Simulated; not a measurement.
Molecular dynamics of Pd8F31, charge +1

Input:

```yaml
accuracy: low
crystal:
  lattice:
    - [9.194341, 0.0, 0.0]
    - [0.0, 9.415819, 0.0]
    - [0.0, 0.0, 5.723578]
  atoms:
    - { symbol: Pd, position: [0.5, 0.5, 0.2603023] }
    - { symbol: Pd, position: [0.75, 0.75, 0.5103023] }
    - { symbol: F, position: [0.8612676, 0.842593, 0.7326898] }
    - { symbol: F, position: [0.6387324, 0.657407, 0.7326898] }
    - { symbol: F, position: [0.1116626, 0.4061301, 0.4986601] }
    - { symbol: F, position: [0.8883374, 0.5938699, 0.4986601] }
    - { symbol: F, position: [0.1383374, 0.1561301, 0.2486601] }
    - { symbol: F, position: [0.3616626, 0.3438699, 0.2486601] }
    - { symbol: F, position: [0.6112676, 0.407407, 0.4826898] }
    - { symbol: F, position: [0.3887324, 0.592593, 0.4826898] }
    - { symbol: Pd, position: [0.0, 0.0, 0.2603023] }
    - { symbol: Pd, position: [0.25, 0.25, 0.5103023] }
    - { symbol: F, position: [0.3612676, 0.342593, 0.7326898] }
    - { symbol: F, position: [0.1387325, 0.157407, 0.7326898] }
    - { symbol: F, position: [0.6116626, 0.9061301, 0.4986601] }
    - { symbol: F, position: [0.3883374, 0.0938699, 0.4986601] }
    - { symbol: F, position: [0.6383374, 0.6561301, 0.2486601] }
    - { symbol: F, position: [0.8616626, 0.8438699, 0.2486601] }
    - { symbol: F, position: [0.1112676, 0.907407, 0.4826898] }
    - { symbol: F, position: [0.8887324, 0.092593, 0.4826898] }
    - { symbol: Pd, position: [0.0, 0.5, 0.7603023] }
    - { symbol: Pd, position: [0.25, 0.75, 0.0103023] }
    - { symbol: F, position: [0.3612676, 0.842593, 0.2326898] }
    - { symbol: F, position: [0.1387325, 0.657407, 0.2326898] }
    - { symbol: F, position: [0.6116626, 0.4061301, 0.9986601] }
    - { symbol: F, position: [0.3883374, 0.5938699, 0.9986601] }
    - { symbol: F, position: [0.6383374, 0.1561301, 0.7486601] }
    - { symbol: F, position: [0.8616626, 0.3438699, 0.7486601] }
    - { symbol: F, position: [0.1112676, 0.407407, 0.9826898] }
    - { symbol: F, position: [0.8887324, 0.592593, 0.9826898] }
    - { symbol: Pd, position: [0.5, 0.0, 0.7603023] }
    - { symbol: Pd, position: [0.75, 0.25, 0.0103023] }
    - { symbol: F, position: [0.8612676, 0.342593, 0.2326898] }
    - { symbol: F, position: [0.6387324, 0.157407, 0.2326898] }
    - { symbol: F, position: [0.1116626, 0.9061301, 0.9986601] }
    - { symbol: F, position: [0.8883374, 0.0938699, 0.9986601] }
    - { symbol: F, position: [0.1383374, 0.6561301, 0.7486601] }
    - { symbol: F, position: [0.3616626, 0.8438699, 0.7486601] }
    - { symbol: F, position: [0.3887324, 0.092593, 0.9826898] }
total_charge: 1
basis:
  ecutwfc: 420.0
kpoints:
  mp_grid: { grid: [1, 1, 2] }
hamiltonian:
  xc: pbe
scf:
  occupations: { method: fermi_dirac, width: 0.002 }
  lower_state_search: "off"
  max_iter: 59
md:
  timestep: 2
  n_steps: 90
  ensemble: nvt_nose_hoover
  temperature: 900.0
  initial_velocities: maxwell_boltzmann
  seed: 137822
  nose_hoover: { tau: 100.0, chain_length: 1 }
```

Command:

```bash
$ dft run input.yaml --threads 2 --pin off --max-ram 5120MiB --backend cpu --events-out ev --progress --plain --runs-dir out
```

It starts from an unrelaxed structure (largest force component 0.63 eV/Å).

Output, in part (one step line in 2):

```
md step     0: t =     0.00 fs  T =   900.0 K  F+E_penalty+E_count = -80805.17600327 eV  E_kin = 4.420692 eV  conserved = -80800.75531131 eV  (40 SCF iters)
md step     2: t =     4.00 fs  T =   825.1 K  F+E_penalty+E_count = -80804.80410660 eV  E_kin = 4.052658 eV  conserved = -80800.75156123 eV  (37 SCF iters)
md step     4: t =     8.00 fs  T =   657.3 K  F+E_penalty+E_count = -80803.97074193 eV  E_kin = 3.228377 eV  conserved = -80800.74362459 eV  (21 SCF iters)
md step     6: t =    12.00 fs  T =   492.7 K  F+E_penalty+E_count = -80803.15278401 eV  E_kin = 2.420267 eV  conserved = -80800.73702073 eV  (20 SCF iters)
md step     8: t =    16.00 fs  T =   410.6 K  F+E_penalty+E_count = -80802.74336109 eV  E_kin = 2.016799 eV  conserved = -80800.73670632 eV  (19 SCF iters)
md step    10: t =    20.00 fs  T =   417.2 K  F+E_penalty+E_count = -80802.77164305 eV  E_kin = 2.049385 eV  conserved = -80800.74109117 eV  (22 SCF iters)
md step    12: t =    24.00 fs  T =   461.0 K  F+E_penalty+E_count = -80802.97807148 eV  E_kin = 2.264515 eV  conserved = -80800.74539759 eV  (17 SCF iters)
md step    14: t =    28.00 fs  T =   485.2 K  F+E_penalty+E_count = -80803.08135833 eV  E_kin = 2.383262 eV  conserved = -80800.74768381 eV  (17 SCF iters)
md step    16: t =    32.00 fs  T =   457.0 K  F+E_penalty+E_count = -80802.92169920 eV  E_kin = 2.244917 eV  conserved = -80800.74752706 eV  (17 SCF iters)
md step    18: t =    36.00 fs  T =   378.1 K  F+E_penalty+E_count = -80802.50850572 eV  E_kin = 1.857021 eV  conserved = -80800.74418117 eV  (18 SCF iters)
md step    20: t =    40.00 fs  T =   290.5 K  F+E_penalty+E_count = -80802.05265098 eV  E_kin = 1.426774 eV  conserved = -80800.73897962 eV  (21 SCF iters)
md step    22: t =    44.00 fs  T =   255.7 K  F+E_penalty+E_count = -80801.86096744 eV  E_kin = 1.256181 eV  conserved = -80800.73720104 eV  (15 SCF iters)
md step    24: t =    48.00 fs  T =   295.7 K  F+E_penalty+E_count = -80802.03814241 eV  E_kin = 1.452332 eV  conserved = -80800.74088434 eV  (18 SCF iters)
md step    26: t =    52.00 fs  T =   370.4 K  F+E_penalty+E_count = -80802.37794449 eV  E_kin = 1.819524 eV  conserved = -80800.74474158 eV  (12 SCF iters)
md step    28: t =    56.00 fs  T =   431.5 K  F+E_penalty+E_count = -80802.63684294 eV  E_kin = 2.119404 eV  conserved = -80800.74528600 eV  (20 SCF iters)
md step    30: t =    60.00 fs  T =   464.5 K  F+E_penalty+E_count = -80802.74748675 eV  E_kin = 2.281586 eV  conserved = -80800.74377352 eV  (49 SCF iters)
md step    32: t =    64.00 fs  T =   482.0 K  F+E_penalty+E_count = -80802.77527567 eV  E_kin = 2.367296 eV  conserved = -80800.74215875 eV  (19 SCF iters)
md step    34: t =    68.00 fs  T =   500.9 K  F+E_penalty+E_count = -80802.80583870 eV  E_kin = 2.460458 eV  conserved = -80800.74151126 eV  (13 SCF iters)
md step    36: t =    72.00 fs  T =   529.1 K  F+E_penalty+E_count = -80802.87636881 eV  E_kin = 2.599093 eV  conserved = -80800.74190449 eV  (19 SCF iters)
md step    38: t =    76.00 fs  T =   562.5 K  F+E_penalty+E_count = -80802.96481855 eV  E_kin = 2.762755 eV  conserved = -80800.74289346 eV  (21 SCF iters)
md step    40: t =    80.00 fs  T =   588.9 K  F+E_penalty+E_count = -80803.01202298 eV  E_kin = 2.892609 eV  conserved = -80800.74414323 eV  (23 SCF iters)
md step    42: t =    84.00 fs  T =   593.1 K  F+E_penalty+E_count = -80802.94423617 eV  E_kin = 2.913429 eV  conserved = -80800.74503899 eV  (17 SCF iters)
md step    44: t =    88.00 fs  T =   565.9 K  F+E_penalty+E_count = -80802.71843266 eV  E_kin = 2.779745 eV  conserved = -80800.74382743 eV  (15 SCF iters)
md step    46: t =    92.00 fs  T =   524.7 K  F+E_penalty+E_count = -80802.42335014 eV  E_kin = 2.577418 eV  conserved = -80800.73945050 eV  (15 SCF iters)
md step    48: t =    96.00 fs  T =   520.0 K  F+E_penalty+E_count = -80802.30969567 eV  E_kin = 2.553942 eV  conserved = -80800.73674063 eV  (10 SCF iters)
md step    50: t =   100.00 fs  T =   578.4 K  F+E_penalty+E_count = -80802.50517579 eV  E_kin = 2.840842 eV  conserved = -80800.74102575 eV  (21 SCF iters)
md step    52: t =   104.00 fs  T =   649.9 K  F+E_penalty+E_count = -80802.74983298 eV  E_kin = 3.192117 eV  conserved = -80800.74579385 eV  (11 SCF iters)
md step    54: t =   108.00 fs  T =   669.9 K  F+E_penalty+E_count = -80802.72414460 eV  E_kin = 3.290591 eV  conserved = -80800.74469531 eV  (8 SCF iters)
md step    56: t =   112.00 fs  T =   634.2 K  F+E_penalty+E_count = -80802.41996051 eV  E_kin = 3.114970 eV  conserved = -80800.74009551 eV  (8 SCF iters)
md step    58: t =   116.00 fs  T =   585.2 K  F+E_penalty+E_count = -80802.05747800 eV  E_kin = 2.874444 eV  conserved = -80800.73632007 eV  (5 SCF iters)
md step    60: t =   120.00 fs  T =   565.0 K  F+E_penalty+E_count = -80801.84278616 eV  E_kin = 2.775312 eV  conserved = -80800.73497816 eV  (12 SCF iters)
md step    62: t =   124.00 fs  T =   590.8 K  F+E_penalty+E_count = -80801.85193785 eV  E_kin = 2.902012 eV  conserved = -80800.73549114 eV  (6 SCF iters)
md step    64: t =   128.00 fs  T =   656.7 K  F+E_penalty+E_count = -80802.04588821 eV  E_kin = 3.225549 eV  conserved = -80800.73688130 eV  (10 SCF iters)
md step    66: t =   132.00 fs  T =   743.2 K  F+E_penalty+E_count = -80802.32235881 eV  E_kin = 3.650474 eV  conserved = -80800.73870777 eV  (16 SCF iters)
md step    68: t =   136.00 fs  T =   823.4 K  F+E_penalty+E_count = -80802.54791040 eV  E_kin = 4.044685 eV  conserved = -80800.74078977 eV  (14 SCF iters)
md step    70: t =   140.00 fs  T =   867.2 K  F+E_penalty+E_count = -80802.57870854 eV  E_kin = 4.259672 eV  conserved = -80800.74242753 eV  (21 SCF iters)
md step    72: t =   144.00 fs  T =   852.0 K  F+E_penalty+E_count = -80802.31355636 eV  E_kin = 4.184849 eV  conserved = -80800.74181007 eV  (16 SCF iters)
md step    74: t =   148.00 fs  T =   786.7 K  F+E_penalty+E_count = -80801.80674445 eV  E_kin = 3.863972 eV  conserved = -80800.73704280 eV  (21 SCF iters)
md step    76: t =   152.00 fs  T =   730.4 K  F+E_penalty+E_count = -80801.35667604 eV  E_kin = 3.587693 eV  conserved = -80800.73138801 eV  (17 SCF iters)
md step    78: t =   156.00 fs  T =   747.3 K  F+E_penalty+E_count = -80801.27660719 eV  E_kin = 3.670427 eV  conserved = -80800.73396584 eV  (21 SCF iters)
md step    80: t =   160.00 fs  T =   811.5 K  F+E_penalty+E_count = -80801.42144384 eV  E_kin = 3.986078 eV  conserved = -80800.74077477 eV  (30 SCF iters)
md step    82: t =   164.00 fs  T =   841.8 K  F+E_penalty+E_count = -80801.37981549 eV  E_kin = 4.134851 eV  conserved = -80800.74105826 eV  (15 SCF iters)
md step    84: t =   168.00 fs  T =   813.9 K  F+E_penalty+E_count = -80801.04631157 eV  E_kin = 3.997621 eV  conserved = -80800.73644673 eV  (16 SCF iters)
md step    86: t =   172.00 fs  T =   764.2 K  F+E_penalty+E_count = -80800.61471623 eV  E_kin = 3.753537 eV  conserved = -80800.73215785 eV  (19 SCF iters)
md step    88: t =   176.00 fs  T =   736.2 K  F+E_penalty+E_count = -80800.29981085 eV  E_kin = 3.616336 eV  conserved = -80800.72988324 eV  (20 SCF iters)
md step    90: t =   180.00 fs  T =   754.0 K  F+E_penalty+E_count = -80800.21091382 eV  E_kin = 3.703798 eV  conserved = -80800.72965235 eV  (24 SCF iters)
```

All steps were run. The conserved energy stayed within 0.67 meV per atom of its start (net change 0.66 meV per atom), so the integration is sound. The mean temperature of the second half is 22 % below the set value. A run of 0.18 ps of so small a system gives no equilibrium averages. The smearing is very narrow for this mesh. Limits of this set-up: coarse k mesh, low accuracy level, charged cell in a uniform background, uncorrected.

Mean squared displacements from the first frame to the last, about the centre of mass: Pd 0.02 Å², F 0.13 Å².

Last frame:

```xyz
39
Lattice="9.1943 0.0000 0.0000 0.0000 9.4158 0.0000 0.0000 0.0000 5.7236" Properties=species:S:1:pos:R:3
Pd 4.620 4.692 1.527
Pd 6.797 7.195 2.840
F 7.398 8.399 4.183
F 5.701 6.436 4.352
F 1.103 3.672 3.048
F 8.228 5.880 2.900
F 1.370 1.389 1.435
F 3.138 3.345 1.487
F 5.757 4.180 2.972
F 3.552 5.515 2.806
Pd 0.078 -0.112 1.488
Pd 2.422 2.231 2.876
F 3.332 3.359 4.142
F 1.768 1.331 4.351
F 5.139 8.333 2.702
F 3.753 0.970 2.636
F 6.192 5.905 1.443
F 7.599 8.173 1.301
F 1.278 8.265 2.650
F 8.202 1.094 2.635
Pd -0.004 4.804 4.234
Pd 2.179 6.905 0.165
F 3.169 7.801 1.726
F 0.868 6.309 1.293
F 5.569 3.653 5.885
F 3.284 5.243 6.034
F 5.801 1.557 4.400
F 8.064 3.363 4.091
F 0.867 3.869 5.593
F 8.358 5.793 5.475
Pd 4.502 -0.058 4.274
Pd 7.002 2.376 0.041
F 8.063 3.561 1.020
F 6.091 1.515 1.555
F 1.264 8.578 5.863
F 8.428 1.043 5.753
F 1.117 6.334 4.203
F 3.219 7.721 4.486
F 3.749 0.721 5.829
```

Run time: 17 min on 2 threads of Arm Neoverse V2, with other jobs on the host, peak memory 1.3 GiB.
